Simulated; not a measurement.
**ThFe4P12: gradients and densities at the nuclei**

What field gradients would nuclear probes meet in ThFe4P12? The gradients are computed first, then checked by further runs. The cell is a structure deposited in the COD. Planned: a single point, then a relaxation, then a check of xc, then r2SCAN.

Program: an electronic-structure code. Level of theory: DFT, PBE, plane-wave PAW, default files, scalar-relativistic, as far as a step names no other. These are calculated values, not measurements.

## Step 1: The starting structure

The structure is cubic, space group Im-3 (No. 204). Conventional cell: a = 7.800 Å, b = 7.800 Å, c = 7.800 Å, α = 90.00°, β = 90.00°, γ = 90.00°. Around Th (site symmetry m-3) lie 12 P at 2.99 Å and 8 Fe at 3.38 Å. Fe (site symmetry -3) has 6 P at 2.24 Å as nearest neighbours. P (site symmetry m) has 2 Fe at 2.24 Å and 2 P at 2.31 to 2.35 Å and 1 Th at 2.99 Å as nearest neighbours.

Structure file:

```cif
data_structure
_symmetry_space_group_name_H-M 'Im-3'
_symmetry_Int_Tables_number 204
_cell_length_a 7.7999
_cell_length_b 7.7999
_cell_length_c 7.7999
_cell_angle_alpha 90.000
_cell_angle_beta 90.000
_cell_angle_gamma 90.000
_cell_volume 474.53
loop_
_atom_site_label
_atom_site_type_symbol
_atom_site_symmetry_multiplicity
_atom_site_Wyckoff_symbol
_atom_site_fract_x
_atom_site_fract_y
_atom_site_fract_z
_atom_site_occupancy
Th1 Th 2 a 0.00000 0.00000 0.00000 1
Fe1 Fe 8 c 0.25000 0.25000 0.25000 1
P1 P 24 g 0.00000 0.35215 0.15081 1
```

## Step 2: Single point at the given positions

input.yaml

```yaml
crystal:
  lattice:
    - [-3.89995, 3.89995, 3.89995]
    - [3.89995, -3.89995, 3.89995]
    - [3.89995, 3.89995, -3.89995]
  atoms:
    - { symbol: Th, position: [0.0, 0.0, 0.0] }
    - { symbol: Fe, position: [0.5, 0.5, 0.5], spin: 3.0 }
    - { symbol: Fe, position: [0.0, 0.0, 0.5], spin: 3.0 }
    - { symbol: Fe, position: [0.5, 0.0, 0.0], spin: 3.0 }
    - { symbol: Fe, position: [0.0, 0.5, 0.0], spin: 3.0 }
    - { symbol: P, position: [0.50296, 0.15081, 0.35215] }
    - { symbol: P, position: [0.79866, 0.15081, 0.64785] }
    - { symbol: P, position: [0.49704, 0.84919, 0.64785] }
    - { symbol: P, position: [0.20134, 0.84919, 0.35215] }
    - { symbol: P, position: [0.35215, 0.50296, 0.15081] }
    - { symbol: P, position: [0.64785, 0.79866, 0.15081] }
    - { symbol: P, position: [0.64785, 0.49704, 0.84919] }
    - { symbol: P, position: [0.35215, 0.20134, 0.84919] }
    - { symbol: P, position: [0.15081, 0.35215, 0.50296] }
    - { symbol: P, position: [0.15081, 0.64785, 0.79866] }
    - { symbol: P, position: [0.84919, 0.64785, 0.49704] }
    - { symbol: P, position: [0.84919, 0.35215, 0.20134] }
magnetization:
  spin_polarized: true
kpoints:
  mp_grid: { grid: [6, 6, 6] }
scf:
  occupations: { method: fermi_dirac, width: 0.05 }
hamiltonian:
  xc: pbe
  pseudopotentials: { kind: paw }
output:
  forces: true
  stress: true
  populations: true
  efg: { quadrupole_moments_barn: { Fe: 0.16 }, contact_densities: true }
```

Command:

```sh
$ dft run input.yaml --threads 1 --pin off --max-ram 3072MiB --backend cpu --events-out ev --progress --plain --runs-dir out
```

The log of the run:

```text
Warning: RAYON_NUM_THREADS=1 ignored (pool sized by the plan → 1); use --threads N
Th: projections on atomic orbitals take those of the free atom [Xe 4f14 5d10] 5f0 6s2 6p6 6d2 7s2, of charge +0.00 (hamiltonian.pseudopotentials.projection_atoms); the dataset's partial waves leave at most 9.8e-5 of an orbital's norm unspanned inside its sphere
Th: output.efg is read without spin–orbit coupling, which moves field gradients at and beside such atoms by some per cent and up to a factor of two; PAW files take it under magnetization.noncollinear and magnetization.spin_orbit
Engine: dft, aarch64-unknown-linux-gnu
Pseudopotentials: kind: paw
Pseudopotential: Th, paw, valence charge 12, recommended cutoff 420 eV (normal), Th.paw
Pseudopotential: Fe, paw, valence charge 16, recommended cutoff 420 eV (normal), Fe.paw
Pseudopotential: P, paw, valence charge 5, recommended cutoff 420 eV (normal), P.paw
Functional definition: PBE
  parameter kappa = 0.804
  parameter beta = 0.06672455060314922
  exchange = pbe_x(kappa = kappa, mu = beta*pi^2/3)
  correlation = pbe_c(beta = beta)
Crystal: 17 atoms, lattice volume = 237.267 Å³
Basis set: ecut = 420 eV, 4585 PW (Γ), exchange–correlation on 96×96×96 points (8 copies of the dense FFT grid, shifted against one another)
Bands: 91, of which v1, the nominal top of the filled ones, is band 68 counted from 1 (67 counted from 0)
Symmetry: 24 space group operations
Space group: Im-3 (ITA 204), of the structure as read, at distance tolerance 6.2e-5 Å
Magnetic group: BNS 204.30 (UNI 1532), of the structure as read, at distance tolerance 6.2e-5 Å
k-points: 18 of 216
Non-local potential: Th, projectors of the file, l = 0: 3, l = 1: 2, l = 2: 2, l = 3: 3
Non-local potential: Fe, projectors of the file, l = 0: 3, l = 1: 2, l = 2: 3, l = 3: 1
Non-local potential: P, projectors of the file, l = 0: 2, l = 1: 2, l = 2: 2
PAW form: soft (Blöchl's): semilocal exchange-correlation on the pseudo side does not see the compensation charge
PAW one-centre angular grid: Th, 590 points (default); XC on 64 Gauss nodes
PAW one-centre angular grid: Fe, 590 points (default); XC on 64 Gauss nodes
PAW one-centre angular grid: P, 110 points (default); XC on 64 Gauss nodes
Initial density: superposition of atomic densities (chi_scale 0.1, normalization cell, long waves kept (reshape's long-wave potential 0.01 eV rms))
Starting moments: Σ|m| = 12 μB on 4 of 17 sites
Initial wavefunctions: pseudopotential atomic-orbital guess
Functional: x = pbe(κ = 0.804, μ = 0.2195149727645171), c = pbe(β = 0.06672455060314922)
SCF iter   1: F=—  HF=-40240.485964 eV  |F-HF|=—  |Δ(HF+E_count)|=         —  Δρ=1.67e-1 (↑1.67e-1 ↓9.14e-2)  dr2=2.04e1  dr2_m=3.41e1  M=0.008 μB ∫|m|=2.979 μB  β_m=0.30  ethr=3.10e-3  ⟨swp⟩=6.8  Hψ=13621  notcnv=0  defer=4
Mixer restart at iter 1: flushing history
preconditioner: auto → Resta (q_TF=auto, 2.487 Å⁻¹)  ε∞=8.9  [insulator: Δε(μ)=0.334 eV  Ē_g=8.648 eV  σ=0.050 eV  W_gap=0.75  n_scr=54 (ndim 8)  ℏωp=24.3 eV  f_vac=0.000  D(μ)=0.10/eV (n_scr^D=0)  ε∞_Penn≈8.9]
spin=Collinear: Resta preconditioning applied to the charge; magnetization (m = ρ↑ − ρ↓) channel mixes plain (no charge-response kernel on spin).
SCF iter   2: F=—  HF=-40231.382994 eV  |F-HF|=—  |Δ(HF+E_count)|=    9.10e0  Δρ=9.97e-2 (↑9.06e-2 ↓9.97e-2)  dr2=7.48e0  dr2_m=1.88e1  M=0.001 μB ∫|m|=2.278 μB  β_m=0.55  ethr=3.10e-3  ⟨swp⟩=2.6  Hψ=6119  notcnv=0  defer=429
SCF iter   3: F=—  HF=-40237.502199 eV  |F-HF|=—  |Δ(HF+E_count)|=    6.12e0  Δρ=6.37e-2 (↑6.37e-2 ↓1.88e-2)  dr2=4.70e0  dr2_m=2.94e0  M=0.000 μB ∫|m|=1.354 μB  β_m=0.61  ethr=3.10e-3  ⟨swp⟩=3.5  Hψ=6831  notcnv=0  defer=415
SCF iter   4: F=—  HF=-40235.590265 eV  |F-HF|=—  |Δ(HF+E_count)|=    1.91e0  Δρ=1.09e-2 (↑5.60e-3 ↓1.09e-2)  dr2=9.93e-1  dr2_m=2.29e-2  M=-0.000 μB ∫|m|=0.364 μB  β_m=0.70  ethr=3.10e-3  ⟨swp⟩=2.8  Hψ=6172  notcnv=0  defer=431
SCF iter   5: F=—  HF=-40235.391211 eV  |F-HF|=—  |Δ(HF+E_count)|=   1.99e-1  Δρ=5.47e-3 (↑5.47e-3 ↓4.16e-3)  dr2=1.75e-1  dr2_m=1.12e-3  M=-0.000 μB ∫|m|=0.098 μB  β_m=0.85  ethr=7.30e-4  ⟨swp⟩=3.0  Hψ=5002  notcnv=0  defer=431
SCF iter   6: F=—  HF=-40235.461646 eV  |F-HF|=—  |Δ(HF+E_count)|=   7.04e-2  Δρ=4.71e-3 (↑4.71e-3 ↓3.75e-3)  dr2=1.55e-1  dr2_m=5.09e-4  M=-0.000 μB ∫|m|=0.044 μB  β_m=0.93  ethr=1.29e-4  ⟨swp⟩=2.7  Hψ=4237  notcnv=0  defer=399
SCF iter   7: F=—  HF=-40235.470653 eV  |F-HF|=—  |Δ(HF+E_count)|=   9.01e-3  Δρ=6.24e-4 (↑6.24e-4 ↓2.07e-4)  dr2=1.83e-3  dr2_m=1.14e-4  M=-0.000 μB ∫|m|=0.016 μB  β_m=0.96  ethr=1.14e-4  ⟨swp⟩=2.0  Hψ=4515  notcnv=0  defer=399
SCF iter   8: F=—  HF=-40235.470870 eV  |F-HF|=—  |Δ(HF+E_count)|=   2.16e-4  Δρ=1.86e-4 (↑1.86e-4 ↓1.34e-4)  dr2=2.58e-4  dr2_m=1.57e-6  M=-0.000 μB ∫|m|=0.003 μB  β_m=0.97  ethr=1.35e-6  ⟨swp⟩=2.2  Hψ=4664  notcnv=0  defer=399
SCF iter   9: F=—  HF=-40235.470877 eV  |F-HF|=—  |Δ(HF+E_count)|=   7.70e-6  Δρ=2.16e-5 (↑1.61e-5 ↓2.16e-5)  dr2=5.38e-6  dr2_m=2.58e-8  M=-0.000 μB ∫|m|=0.000 μB  β_m=0.99  ethr=1.90e-7  ⟨swp⟩=2.1  Hψ=4338  notcnv=0  defer=399
SCF iter  10: F=—  HF=-40235.470876 eV  |F-HF|=—  |Δ(HF+E_count)|=   1.49e-6  Δρ=1.64e-5 (↑1.62e-5 ↓1.64e-5)  dr2=2.93e-6  dr2_m=5.52e-10  M=-0.000 μB ∫|m|=0.000 μB  β_m=0.99  ethr=3.96e-9  ⟨swp⟩=2.1  Hψ=4914  notcnv=0  defer=399
SCF iter  11: F=—  HF=-40235.470876 eV  |F-HF|=—  |Δ(HF+E_count)|=   3.16e-7  Δρ=2.34e-6 (↑1.90e-6 ↓2.34e-6)  dr2=4.68e-8  dr2_m=1.21e-10  M=-0.000 μB ∫|m|=0.000 μB  β_m=1.00  ethr=2.15e-9  ⟨swp⟩=2.0  Hψ=5148  notcnv=0  defer=399
SCF iter  12: F=-40235.470876 eV  HF=-40235.470876 eV  |F-HF|=1.03e-8  |Δ(HF+E_count)|=   2.41e-9  Δρ=1.00e-6 (↑1.00e-6 ↓1.00e-6)  dr2=1.10e-8  dr2_m=5.66e-13  M=-0.000 μB ∫|m|=0.000 μB  ethr=3.44e-11  ⟨swp⟩=10.4  Hψ=15126  notcnv=0
SCF 1 converged in 12 iterations: F = -40235.470876 eV  dr2 = 1.10e-8
WARN: the starting moments were not kept: the SCF closed with an absolute magnetisation of 2.3e-6 μB, where they sum to 12 μB in size (4 sites). That is at most 0.1 of that sum. Measured as dr2_m measures the in/out step, that magnetisation stands 1.2e-13 eV from none, at or under the dr2_threshold of 1.0e-7 eV: it is no larger than a step whose dr2_m would equal this threshold. The system may hold no moment; this SCF shows only that its start led to no more than that. To try another start: raise the starting moments (crystal.atoms[].spin, magnetization.per_species, magnetization.initial_magnetization, or on a non-collinear deck that types none of these the spinor_matrix: blocks that start its atoms; where the total moment is fixed, keep their sum and leave initial_magnetization as it is; typed ones take the place of any that the run laid by itself, positive ones on a crystal's lanthanoids without a Hubbard term where scf.initial_density.shell_occupations: [] is typed) or, if the notice of its spin-set hold's release reads "site moments contracting" or "site moments show no strong build", lengthen the hold (scf.mixing.spin_hold: { on: { confirm: 4 } }). Each may lead to a state that holds a moment. A second SCF, from the converged charge density, with the starting moments and any scf.initial_density.shell_occupations laid on it anew, would have followed, and was not run: the deck does not ask for one (magnetization.retry_lost_moments is false, the default). To let it run, set magnetization.retry_lost_moments: true and run the deck again, where that key's refused combinations let it; where memory then withholds it, that run's warning says so.
SCF converged after 12 iterations
Magnetization: -0.0000 μB (68.0000 up, 68.0000 down)
Absolute magnetization: 0.0000 μB (∫|ρ↑−ρ↓|, with the PAW one-centre terms)
Spin contamination: 0.0000 ħ² per cell (⟨S²⟩ above its minimum at these occupations)
Per-site moments (μB) at R_I (Å): [(-2.4498032423157693e-7, 1.2325566635120204), (2.3965180607673094e-8, 0.9256740019440665), (2.3965180635104107e-8, 0.9256740019440665), (2.3965180578111035e-8, 0.9256740019440665), (2.396518059117943e-8, 0.9256740019440665), (1.6048581640250545e-8, 0.9256740019440665), (1.6048581650282926e-8, 0.9256740019440667), (1.6048581623764362e-8, 0.9256740019440665), (1.6048581645589787e-8, 0.9256740019440667), (1.6048581722010066e-8, 0.9256740019440665), (1.604858161286508e-8, 0.9256740019440665), (1.6048581681612004e-8, 0.9256740019440665), (1.6048581621069643e-8, 0.9256740019440667), (1.604858175422455e-8, 0.9256740019440665), (1.6048581705615485e-8, 0.9256740019440667), (1.6048581726329385e-8, 0.9256740019440665), (1.604858169786197e-8, 0.9256740019440665)]
Free energy (F): -40235.470876 eV
Harris-Foulkes:  -40235.470876 eV  (|F-HF|=1.03e-8)
Internal energy: -40235.470731 eV  (E = F + TS)
E sigma→0 (E₀):  -40235.470803 eV
Entropy (-TS):   -0.000146 eV (-0.009 meV/atom)
Fermi energy:    13.901193 eV
--- Per-component energies (eV) ---
  E_band       = -771.070871
  E_kinetic    = 2531.988649
  E_local      = -13261.691846  (includes V_loc(G=0)·N_el)
  E_nonlocal   = 1400.610577
  E_hartree    = 5707.812050
  E_xc         = -1623.386538
  E_vxc        = -1548.724886  (∫ρ·V_xc dr)
  E_paw        = -24331.178638  (= ΣΔE_a)
  E_vpaw       = -1308.865667  (= ΣTr[D̂ρ^β])
  E_aug_tail   = 0.003626  (compensation charges beyond the density's cutoff)
  E_ewald      = -10659.628611
  E_smearing   = -0.000146  (= −TS)
  E_closure    = 0.000000  (closes the sum)
  Σ components = -40235.470876   (vs F -40235.470876, Δ=0.00e0)
--- Forces (eV/Å), atoms counted from 1 ---
  atom   1  Th    -0.00000000     0.00000000    -0.00000000
  atom   2  Fe     0.00000000    -0.00000000     0.00000000
  atom   3  Fe     0.00000000    -0.00000000    -0.00000000
  atom   4  Fe     0.00000000    -0.00000000    -0.00000000
  atom   5  Fe     0.00000000    -0.00000000     0.00000000
  atom   6  P      0.00000000    -0.16918309     0.17233859
  atom   7  P     -0.00000000     0.16918309     0.17233859
  atom   8  P     -0.00000000     0.16918309    -0.17233859
  atom   9  P      0.00000000    -0.16918309    -0.17233859
  atom  10  P      0.17233859     0.00000000    -0.16918309
  atom  11  P      0.17233859     0.00000000     0.16918309
  atom  12  P     -0.17233859    -0.00000000     0.16918309
  atom  13  P     -0.17233859    -0.00000000    -0.16918309
  atom  14  P     -0.16918309     0.17233859    -0.00000000
  atom  15  P      0.16918309     0.17233859     0.00000000
  atom  16  P      0.16918309    -0.17233859     0.00000000
  atom  17  P     -0.16918309    -0.17233859     0.00000000
  max |Σ_I F_I| component: 1.67e-16 eV/Å
--- Stress (GPa, compression-positive) ---
        0.371034      -0.000000      -0.000000
       -0.000000       0.371034      -0.000000
        0.000000      -0.000000       0.371034
  P = ⅓ Tr σ = 0.3710 GPa (3.710 kbar)
--- PAW observables at the nuclei: V_zz in 10²¹ V/m², potentials from the cell's mean, atoms counted from 1 ---
  atom   1  Th V_zz =    -0.000000   η = 0.0000   by run symmetry: forbidden
            electrostatic potential = -20417.086353 V   contact ρ = 31074579.642353 e/Å³   contact ρ_s (e/Å³): all electrons +0.000013, valence -0.000012
  atom   2  Fe V_zz =    +0.811199   η = 0.0000   by run symmetry: allowed   C_q = +3.1384 MHz
            electrostatic potential = -3209.710242 V   contact ρ = 100577.064347 e/Å³   contact ρ_s (e/Å³): all electrons -0.000006, valence -0.000006
  atom   3  Fe V_zz =    +0.811199   η = 0.0000   by run symmetry: allowed   C_q = +3.1384 MHz
            electrostatic potential = -3209.710242 V   contact ρ = 100577.064347 e/Å³   contact ρ_s (e/Å³): all electrons -0.000006, valence -0.000006
  atom   4  Fe V_zz =    +0.811199   η = 0.0000   by run symmetry: allowed   C_q = +3.1384 MHz
            electrostatic potential = -3209.710242 V   contact ρ = 100577.064347 e/Å³   contact ρ_s (e/Å³): all electrons -0.000006, valence -0.000006
  atom   5  Fe V_zz =    +0.811199   η = 0.0000   by run symmetry: allowed   C_q = +3.1384 MHz
            electrostatic potential = -3209.710242 V   contact ρ = 100577.064347 e/Å³   contact ρ_s (e/Å³): all electrons -0.000006, valence -0.000006
  atom   6  P  V_zz =    -5.602743   η = 0.4889   by run symmetry: allowed
            electrostatic potential = -1500.124392 V   contact ρ = 16022.488647 e/Å³   contact ρ_s (e/Å³): all electrons -0.000000, valence -0.000000
  atom   7  P  V_zz =    -5.602743   η = 0.4889   by run symmetry: allowed
            electrostatic potential = -1500.124392 V   contact ρ = 16022.488647 e/Å³   contact ρ_s (e/Å³): all electrons -0.000000, valence -0.000000
  atom   8  P  V_zz =    -5.602743   η = 0.4889   by run symmetry: allowed
            electrostatic potential = -1500.124392 V   contact ρ = 16022.488647 e/Å³   contact ρ_s (e/Å³): all electrons -0.000000, valence -0.000000
  atom   9  P  V_zz =    -5.602743   η = 0.4889   by run symmetry: allowed
            electrostatic potential = -1500.124392 V   contact ρ = 16022.488647 e/Å³   contact ρ_s (e/Å³): all electrons -0.000000, valence -0.000000
  atom  10  P  V_zz =    -5.602743   η = 0.4889   by run symmetry: allowed
            electrostatic potential = -1500.124392 V   contact ρ = 16022.488647 e/Å³   contact ρ_s (e/Å³): all electrons -0.000000, valence -0.000000
  atom  11  P  V_zz =    -5.602743   η = 0.4889   by run symmetry: allowed
            electrostatic potential = -1500.124392 V   contact ρ = 16022.488647 e/Å³   contact ρ_s (e/Å³): all electrons -0.000000, valence -0.000000
  atom  12  P  V_zz =    -5.602743   η = 0.4889   by run symmetry: allowed
            electrostatic potential = -1500.124392 V   contact ρ = 16022.488647 e/Å³   contact ρ_s (e/Å³): all electrons -0.000000, valence -0.000000
  atom  13  P  V_zz =    -5.602743   η = 0.4889   by run symmetry: allowed
            electrostatic potential = -1500.124392 V   contact ρ = 16022.488647 e/Å³   contact ρ_s (e/Å³): all electrons -0.000000, valence -0.000000
  atom  14  P  V_zz =    -5.602743   η = 0.4889   by run symmetry: allowed
            electrostatic potential = -1500.124392 V   contact ρ = 16022.488647 e/Å³   contact ρ_s (e/Å³): all electrons -0.000000, valence -0.000000
  atom  15  P  V_zz =    -5.602743   η = 0.4889   by run symmetry: allowed
            electrostatic potential = -1500.124392 V   contact ρ = 16022.488647 e/Å³   contact ρ_s (e/Å³): all electrons -0.000000, valence -0.000000
  atom  16  P  V_zz =    -5.602743   η = 0.4889   by run symmetry: allowed
            electrostatic potential = -1500.124392 V   contact ρ = 16022.488647 e/Å³   contact ρ_s (e/Å³): all electrons -0.000000, valence -0.000000
  atom  17  P  V_zz =    -5.602743   η = 0.4889   by run symmetry: allowed
            electrostatic potential = -1500.124392 V   contact ρ = 16022.488647 e/Å³   contact ρ_s (e/Å³): all electrons -0.000000, valence -0.000000
--- Band table (eV; the first three rows and the last of 36) ---
  k-point 0 ↑: bands = ["-73.0121", "-73.0121", "-73.0121", "-73.0121", "-39.1320", "-39.1320", "-39.1320", "-39.1310", "-39.1310", "-39.1310", "-39.1303", "-39.1303", "-39.0590", "-39.0590", "-39.0590", "-39.0578", "-25.6442", "-4.0701", "-4.0701", "-4.0701", "-1.5741", "0.7782", "0.7782", "2.3399", "2.3399", "2.3399", "3.3853", "3.3853", "3.3853", "4.0294", "4.0294", "4.0294", "6.6289", "7.0106", "7.0106", "8.6995", "9.1366", "9.1366", "9.1366", "9.1448", "9.1448", "9.1448", "9.8199", "9.8199", "9.9840", "9.9840", "9.9840", "10.5259", "10.5259", "10.5259", "11.4440", "11.4440", "11.4440", "11.5080", "11.5080", "11.5080", "12.0494", "12.0494", "12.0494", "12.5992", "12.5992", "12.5992", "12.6125", "12.6125", "12.9176", "12.9176", "13.3572", "13.7133", "14.1998", "14.1998", "15.0115", "15.0115", "15.0115", "15.3885", "15.3885", "15.3885", "15.7035", "15.7035", "15.7035", "16.0087", "16.0087", "16.0087", "17.0044", "17.2519", "17.2519", "17.2519", "17.5463", "17.5463", "17.5463", "17.6769", "17.6769"]
[... 3 lines left out ...]
--- Löwdin populations: 17 sites ---
  site symbol       q [e]    m [muB]
     0     Th     12.1183    -0.0000
     1     Fe     15.8262     0.0000
     2     Fe     15.8262     0.0000
     3     Fe     15.8262     0.0000
     4     Fe     15.8262     0.0000
     5      P      4.9039     0.0000
     6      P      4.9039     0.0000
     7      P      4.9039     0.0000
     8      P      4.9039     0.0000
     9      P      4.9039     0.0000
    10      P      4.9039     0.0000
    11      P      4.9039     0.0000
    12      P      4.9039     0.0000
    13      P      4.9039     0.0000
    14      P      4.9039     0.0000
    15      P      4.9039     0.0000
    16      P      4.9039     0.0000
  spilling = 0.012720 (of n_electrons = 136.000000)
```

Run time: 2.3 min. Hardware: 1 thread of an Arm CPU, shared host; peak memory 1.1 GiB.

State: gap on the mesh 0.49 eV, largest force 0.242 eV/Å, pressure 0.4 GPa.

Site by site (atoms counted from 1):

```tsv
site	atoms	first shell	V_zz (10²¹ V/m²)	η	C_Q (MHz)
Th	1	12 P at 2.99 Å	0.00	–	–
Fe	2, 3, 4, 5	6 P at 2.24 Å	0.81	0.00	–
P	6, 7, 8, 9, …	2 Fe at 2.24 Å, 2 P at 2.31–2.35 Å; also 1 Th at 2.99 Å	-5.60	0.49	–
```

C_Q = eQV_zz/h, which is 24.18 MHz for Q = 1 b and V_zz = 10²¹ V/m²; η = (V_xx − V_yy)/V_zz. Q values from Pyykkö, Mol. Phys. 116, 1328 (2018). A dash under C_Q marks elements without a common quadrupolar isotope.

Direction of the V_zz axis (Cartesian unit vector):

```csv
site,atom,x,y,z
Fe,2,0.58,0.58,0.58
P,6,1.00,0.00,0.00
```

[end of part 1 of 4]
